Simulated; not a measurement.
# Si: energies, forces and stress near the listed structure

Aim: see how energy, forces, stress and gap of Si answer to further strains and shifts, swapped elements, other functionals. Nothing is relaxed unless a step says so.

Computed with an electronic-structure code (DFT PBE, scalar-relativistic, plane waves, PAW, unless a step's input says otherwise).

1 further run of the same task is left out (it didn't finish).

## 1. The system as given

The structure is orthorhombic, space group Cmce (No. 64). The conventional cell has a = 8.750 Å, b = 5.155 Å, c = 5.183 Å, α = 90.00°, β = 90.00°, γ = 90.00°. Si (site symmetry m) has 11 Si at 2.41 to 2.84 Å as nearest neighbours. Si (site symmetry 2) is surrounded by 10 Si at 2.60 to 2.84 Å.

Coordinates:

```
CELL_PARAMETERS angstrom
4.37522 -2.57734 0.00000
4.37522 2.57734 0.00000
0.00000 0.00000 5.18307
ATOMIC_POSITIONS crystal
Si 0.65562 0.34438 0.82587
Si 0.34438 0.65562 0.17413
Si 0.84438 0.15562 0.32587
Si 0.15562 0.84438 0.67413
Si 0.70571 0.70571 0.50000
Si 0.20571 0.20571 0.00000
Si 0.29429 0.29429 0.50000
Si 0.79429 0.79429 0.00000
```

The structure comes from the Materials Project (structure only).

## 2. A change within a subgroup

The change: strain xx, yy, zz, yz, xz, xy = -2.5, -3.2, -1.8, +0.0, +1.0, +0.0 %; atoms moved by 0.15 Å root mean square, at most 0.17 Å.

input.yaml

```yaml
crystal:
  lattice:
    - [4.2656226889, -2.4949720858, 0.04375222]
    - [4.2656226889, 2.4949720858, 0.04375222]
    - [0.05183067, 0.0, 5.0918968515]
  atoms:
    - { symbol: Si, position: [0.6882654346, 0.3129311952, 0.8303654155] }
    - { symbol: Si, position: [0.3117345654, 0.6870688048, 0.1696345845] }
    - { symbol: Si, position: [0.8129311952, 0.1882654346, 0.3303654155] }
    - { symbol: Si, position: [0.1870688048, 0.8117345654, 0.6696345845] }
    - { symbol: Si, position: [0.7121383922, 0.6910969202, 0.4780743671] }
    - { symbol: Si, position: [0.1910969202, 0.2121383922, -0.0219256329] }
    - { symbol: Si, position: [0.2878616078, 0.3089030798, 0.5219256329] }
    - { symbol: Si, position: [0.8089030798, 0.7878616078, 0.0219256329] }
basis:
  ecutwfc: 420
kpoints:
  mp_grid: { grid: [8, 8, 8] }
hamiltonian:
  xc: pbe
scf:
  occupations: { method: gaussian, width: 0.1 }
output:
  forces: true
  stress: true
  eigenvalues: true
  populations: true
```

The run is started by

```console
$ dft run input.yaml --threads 1 --pin off --max-ram 2560MiB --backend cpu --events-out ev --progress --plain --runs-dir out
```

What it wrote, shortened:

```text
Warning: RAYON_NUM_THREADS=1 ignored (pool sized by the plan → 1); use --threads N
[...]
Pseudopotentials: kind: paw
Pseudopotential: Si, paw, valence charge 4, recommended cutoff 420 eV (normal), Si.paw
Functional definition: PBE
[...]
Crystal: 8 atoms, lattice volume = 108.371 Å³
Basis set: ecut = 420 eV, 2115 PW (Γ), exchange–correlation on 72×72×72 points (8 copies of the dense FFT grid, shifted against one another)
Bands: 24, of which v1, the nominal top of the filled ones, is band 16 counted from 1 (15 counted from 0)
Symmetry: 4 space group operations
Space group: C2/c (ITA 15), of the structure as read, at distance tolerance 4.8e-5 Å
k-points: 150 of 512
[...]
SCF iter   1: F=—  HF=-5082.407739 eV  |F-HF|=—  |Δ(HF+E_count)|=         —  Δρ=3.76e-3  dr2=1.13e-2  ethr=1.77e-3  ⟨swp⟩=6.8  Hψ=20827  notcnv=0  defer=4
[...]
SCF iter   6: F=-5082.408434 eV  HF=-5082.408434 eV  |F-HF|=2.39e-10  |Δ(HF+E_count)|=   3.21e-9  Δρ=7.29e-7  dr2=6.73e-10  ethr=1.16e-10  ⟨swp⟩=6.1  Hψ=14770  notcnv=0
[...]
SCF converged after 6 iterations
Free energy (F): -5082.408434 eV
[...]
E sigma→0 (E₀):  -5082.401790 eV
Entropy (-TS):   -0.013289 eV (-1.661 meV/atom)
Fermi energy:    11.524759 eV
[...]
--- Forces (eV/Å), atoms counted from 1 ---
  atom   1  Si    -0.35443526     0.73658930     0.29629131
  atom   2  Si     0.35443526    -0.73658930    -0.29629131
  atom   3  Si    -0.35443526    -0.73658930     0.29629131
  atom   4  Si     0.35443526     0.73658930    -0.29629131
  atom   5  Si     0.53653966     0.42535512     0.49531194
  atom   6  Si     0.53653966    -0.42535512     0.49531194
  atom   7  Si    -0.53653966    -0.42535512    -0.49531194
  atom   8  Si    -0.53653966     0.42535512    -0.49531194
[...]
--- Stress (GPa, compression-positive) ---
       13.405131       0.000000      -0.201787
        0.000000      10.915421       0.000000
       -0.201787       0.000000       8.697029
  P = ⅓ Tr σ = 11.0059 GPa (110.059 kbar)
--- Band table (eV; the first three rows and the last of 150) ---
  k-point 0: bands = ["-3.5578", "1.6222", "2.0801", "3.6691", "3.8162", "4.2447", "4.3396", "4.4898", "4.9771", "8.3767", "8.6780", "8.7769", "9.0456", "9.2038", "9.4218", "9.4273", "9.6748", "10.1805", "10.4966", "10.5366", "11.8733", "17.3358", "17.3930", "17.9790"]
[...]
--- Löwdin populations: 8 sites ---
  site symbol       q [e]
     0     Si      3.8570
     1     Si      3.8570
     2     Si      3.8570
     3     Si      3.8570
     4     Si      3.9503
     5     Si      3.9503
     6     Si      3.9503
     7     Si      3.9503
  spilling = 0.024088 (of n_electrons = 32.000000)
```

Run time: 57 s. Hardware: 1 thread of an x86-64 CPU, shared host; peak memory 0.55 GiB.

By site:

```csv
atom,Löwdin electrons
Si1,3.86
Si2,3.86
Si3,3.86
Si4,3.86
Si5,3.95
Si6,3.95
Si7,3.95
Si8,3.95
```

The Löwdin counts miss 0.77 of the 32 electrons, which the atomic orbitals do not span, so they are no charges.

## 3. Variant: ecutwfc 400 eV, mp_grid.shift [0.5, 0.5, 0.5], spin_polarized true

input.yaml: that of step 2 with these lines changed.

```diff
@@ -15,5 +15,5 @@
 basis:
-  ecutwfc: 420
+  ecutwfc: "400 eV"
 kpoints:
-  mp_grid: { grid: [8, 8, 8] }
+  mp_grid: { grid: [8, 8, 8], shift: [0.5, 0.5, 0.5] }
 hamiltonian:
@@ -24,4 +24,5 @@
   forces: true
+  eigenvalues: true
   stress: true
-  eigenvalues: true
-  populations: true
+magnetization:
+  spin_polarized: true
```

The run is started by

```console
$ dft run input.yaml --threads 1 --pin off --max-ram 2560MiB --backend cpu --events-out ev --progress --plain --runs-dir out
```

What it wrote, shortened:

```text
Warning: basis.ecutwfc = 400 eV is below the records' recommended 420 eV, and the density's cutoff is lower with it unless basis.ecutrho_ratio is high enough to keep the records' density cutoff: compare with a run at a higher cutoff
Warning: RAYON_NUM_THREADS=1 ignored (pool sized by the plan → 1); use --threads N
[...]
[... 3 set-up lines as earlier in the session ...]
[...]
Crystal: 8 atoms, lattice volume = 108.371 Å³
Basis set: ecut = 400 eV, 1959 PW (Γ), exchange–correlation on 72×72×72 points (8 copies of the dense FFT grid, shifted against one another)
Bands: 24, of which v1, the nominal top of the filled ones, is band 16 counted from 1 (15 counted from 0)
[... 2 set-up lines as earlier in the session ...]
k-points: 144 of 512
[...]
Per-site moments (μB) at R_I (Å): [(0.0, 0.9958197751212513), (0.0, 0.9958197751212511), (0.0, 0.9958197751212511), (0.0, 0.9958197751212511), (0.0, 0.9958197751212511), (0.0, 0.9958197751212513), (0.0, 0.9958197751212511), (0.0, 0.9958197751212511)]
Free energy (F): -5082.395677 eV
[...]
E sigma→0 (E₀):  -5082.387597 eV
Entropy (-TS):   -0.016159 eV (-2.020 meV/atom)
Fermi energy:    11.472557 eV
[...]
--- Forces (eV/Å), atoms counted from 1 ---
  atom   1  Si    -0.35299788     0.73791830     0.29396379
  atom   2  Si     0.35299788    -0.73791830    -0.29396379
  atom   3  Si    -0.35299788    -0.73791830     0.29396379
  atom   4  Si     0.35299788     0.73791830    -0.29396379
  atom   5  Si     0.52282011     0.43043507     0.51854447
  atom   6  Si     0.52282011    -0.43043507     0.51854447
  atom   7  Si    -0.52282011    -0.43043507    -0.51854447
  atom   8  Si    -0.52282011     0.43043507    -0.51854447
[...]
--- Stress (GPa, compression-positive) ---
       15.101884       0.000000      -0.225314
        0.000000      10.652569       0.000000
       -0.225314       0.000000       7.104751
  P = ⅓ Tr σ = 10.9531 GPa (109.531 kbar)
--- Band table (eV; the first three rows and the last of 288) ---
[... band rows left out ...]
[...]
```

Run time: 66 s. Hardware: 1 thread of an x86-64 CPU, shared host; peak memory 0.75 GiB.

```csv
run,ending,energy change,pressure (GPa),gap (eV),force (eV/Å),cycles,time
step 2,converged,0,11.0,0.00,0.87,6,57 s
variant,converged,+1.6 meV/atom,11.0,0.00,0.87,8,66 s
```

Changing the cutoff, k-point mesh and spin polarisation moves the energy by +1.6 meV/atom. The log warns that the cutoff is under what these potentials recommend, so the shift holds truncation error.

## 4. Another functional, on a distorted cell: r2SCAN

What differs from the listed cell: strain xx, yy, zz, yz, xz, xy = +1.7, +0.9, +4.3, +0.0, +0.0, +0.0 %; atoms moved by 0.06 Å root mean square, at most 0.08 Å.

input.yaml

```yaml
crystal:
  lattice:
    - [4.4513071106, -2.6005658694, 0.0]
    - [4.4513071106, 2.6005658694, 0.0]
    - [0.0, 0.0, 5.4069754944]
  atoms:
    - { symbol: Si, position: [0.6602551944, 0.3397448056, 0.8233540131] }
    - { symbol: Si, position: [0.3397448056, 0.6602551944, 0.1766459869] }
    - { symbol: Si, position: [0.8397448056, 0.1602551944, 0.3233540131] }
    - { symbol: Si, position: [0.1602551944, 0.8397448056, 0.6766459869] }
    - { symbol: Si, position: [0.6965305129, 0.6965305129, 0.5] }
    - { symbol: Si, position: [0.1965305129, 0.1965305129, 0.0] }
    - { symbol: Si, position: [0.3034694871, 0.3034694871, 0.5] }
    - { symbol: Si, position: [0.8034694871, 0.8034694871, 0.0] }
basis:
  ecutwfc: 500
kpoints:
  mp_grid: { grid: [8, 8, 8] }
hamiltonian:
  xc: r2scan
scf:
  occupations: { method: gaussian, width: 0.1 }
output:
  forces: true
  stress: true
  eigenvalues: true
```

The run is started by

```console
$ dft run input.yaml --threads 1 --pin off --max-ram 2560MiB --backend cpu --events-out ev --progress --plain --runs-dir out
```

What it wrote, shortened:

```text
Warning: RAYON_NUM_THREADS=1 ignored (pool sized by the plan → 1); use --threads N
[...]
[... 1 set-up line as earlier in the session ...]
Pseudopotential: Si, paw, valence charge 4, recommended cutoff 500 eV (meta_gga), Si.paw
Functional definition: r2SCAN
[...]
Crystal: 8 atoms, lattice volume = 125.181 Å³
Basis set: ecut = 500 eV, 3191 PW (Γ), exchange–correlation on 160×160×160 points (64 copies of the dense FFT grid, shifted against one another)
Bands: 24, of which v1, the nominal top of the filled ones, is band 16 counted from 1 (15 counted from 0)
Symmetry: 8 space group operations
Space group: Cmce (ITA 64), of the structure as read, at distance tolerance 5.0e-5 Å
k-points: 105 of 512
[...]
SCF iter   1: F=—  HF=-5107.241640 eV  |F-HF|=—  |Δ(HF+E_count)|=         —  Δρ=5.93e-3  dr2=3.77e-2  dr2_τ=2.53e-2  ethr=1.77e-3  ⟨swp⟩=6.6  Hψ=14579  notcnv=0
[...]
SCF converged after 6 iterations
Free energy (F): -5107.373472 eV
[...]
E sigma→0 (E₀):  -5107.366791 eV
Entropy (-TS):   -0.013363 eV (-1.670 meV/atom)
Fermi energy:    9.566295 eV
[...]
--- Forces (eV/Å), atoms counted from 1 ---
  atom   1  Si     0.00000000     0.40556390     0.34119164
  atom   2  Si     0.00000000    -0.40556390    -0.34119164
  atom   3  Si     0.00000000    -0.40556390     0.34119164
  atom   4  Si     0.00000000     0.40556390    -0.34119164
  atom   5  Si     0.08090587     0.00000000    -0.00000000
  atom   6  Si     0.08090587     0.00000000     0.00000000
  atom   7  Si    -0.08090587     0.00000000     0.00000000
  atom   8  Si    -0.08090587     0.00000000     0.00000000
[...]
--- Stress (GPa, compression-positive) ---
       -4.188773       0.000000       0.000000
        0.000000      -6.076693       0.000000
        0.000000       0.000000      -9.313408
  P = ⅓ Tr σ = -6.5263 GPa (-65.263 kbar)
--- Band table (eV; the first three rows and the last of 105) ---
[... band rows left out ...]
[...]
```

It took 79 s on 1 thread of an x86-64 CPU, shared host; peak memory 0.81 GiB.

## 5. Another functional, on a distorted cell: LDA

Against the listed cell: strain xx, yy, zz, yz, xz, xy = +1.7, -4.7, -3.8, +0.0, +0.0, +0.0 %; atoms moved by 0.25 Å root mean square, at most 0.35 Å.

input.yaml

```yaml
crystal:
  lattice:
    - [4.4505633228, -2.4551005741, 0.0]
    - [4.4505633228, 2.4551005741, 0.0]
    - [0.0, 0.0, 4.9854366553]
  atoms:
    - { symbol: Si, position: [0.6443233781, 0.3556766219, 0.826137585] }
    - { symbol: Si, position: [0.3556766219, 0.6443233781, 0.173862415] }
    - { symbol: Si, position: [0.8556766219, 0.1443233781, 0.326137585] }
    - { symbol: Si, position: [0.1443233781, 0.8556766219, 0.673862415] }
    - { symbol: Si, position: [0.6658630392, 0.6658630392, 0.5] }
    - { symbol: Si, position: [0.1658630392, 0.1658630392, 0.0] }
    - { symbol: Si, position: [0.3341369608, 0.3341369608, 0.5] }
    - { symbol: Si, position: [0.8341369608, 0.8341369608, 0.0] }
basis:
  ecutwfc: 420
kpoints:
  mp_grid: { grid: [8, 8, 8] }
hamiltonian:
  xc: lda
scf:
  occupations: { method: gaussian, width: 0.1 }
output:
  forces: true
  stress: true
  eigenvalues: true
```

The run is started by

```console
$ dft run input.yaml --threads 1 --pin off --max-ram 2560MiB --backend cpu --events-out ev --progress --plain --runs-dir out
```

What it wrote, shortened:

```text
Warning: RAYON_NUM_THREADS=1 ignored (pool sized by the plan → 1); use --threads N
[...]
[... 2 set-up lines as earlier in the session ...]
Functional definition: SPW92
[...]
Crystal: 8 atoms, lattice volume = 108.948 Å³
Basis set: ecut = 420 eV, 2127 PW (Γ)
Bands: 24, of which v1, the nominal top of the filled ones, is band 16 counted from 1 (15 counted from 0)
[... 1 set-up line as earlier in the session ...]
Space group: Cmce (ITA 64), of the structure as read, at distance tolerance 4.8e-5 Å
k-points: 105 of 512
[...]
SCF iter   1: F=—  HF=-4864.633098 eV  |F-HF|=—  |Δ(HF+E_count)|=         —  Δρ=6.82e-3  dr2=9.59e-2  ethr=1.77e-3  ⟨swp⟩=7.4  Hψ=15347  notcnv=0  defer=2
[...]
SCF iter   6: F=-4864.605986 eV  HF=-4864.605986 eV  |F-HF|=1.43e-9  |Δ(HF+E_count)|=   2.88e-8  Δρ=1.67e-6  dr2=3.54e-9  ethr=3.13e-10  ⟨swp⟩=9.1  Hψ=12506  notcnv=0
[...]
SCF converged after 6 iterations
Free energy (F): -4864.605986 eV
[...]
E sigma→0 (E₀):  -4864.599213 eV
Entropy (-TS):   -0.013546 eV (-1.693 meV/atom)
Fermi energy:    11.072374 eV
[...]
--- Forces (eV/Å), atoms counted from 1 ---
  atom   1  Si     0.00000000    -0.60019460     0.44518532
  atom   2  Si     0.00000000     0.60019460    -0.44518532
  atom   3  Si     0.00000000     0.60019460     0.44518532
  atom   4  Si     0.00000000    -0.60019460    -0.44518532
  atom   5  Si     2.72771072    -0.00000000     0.00000000
  atom   6  Si     2.72771072     0.00000000     0.00000000
  atom   7  Si    -2.72771072     0.00000000     0.00000000
  atom   8  Si    -2.72771072     0.00000000     0.00000000
[...]
--- Stress (GPa, compression-positive) ---
       20.427808       0.000000       0.000000
        0.000000      17.638677       0.000000
        0.000000       0.000000      19.009472
  P = ⅓ Tr σ = 19.0253 GPa (190.253 kbar)
--- Band table (eV; the first three rows and the last of 105) ---
[... band rows left out ...]
[...]
```

Wall time 32 s (1 thread of an x86-64 CPU, shared host); peak memory 0.49 GiB.

(Continued in part 2 of 2.)
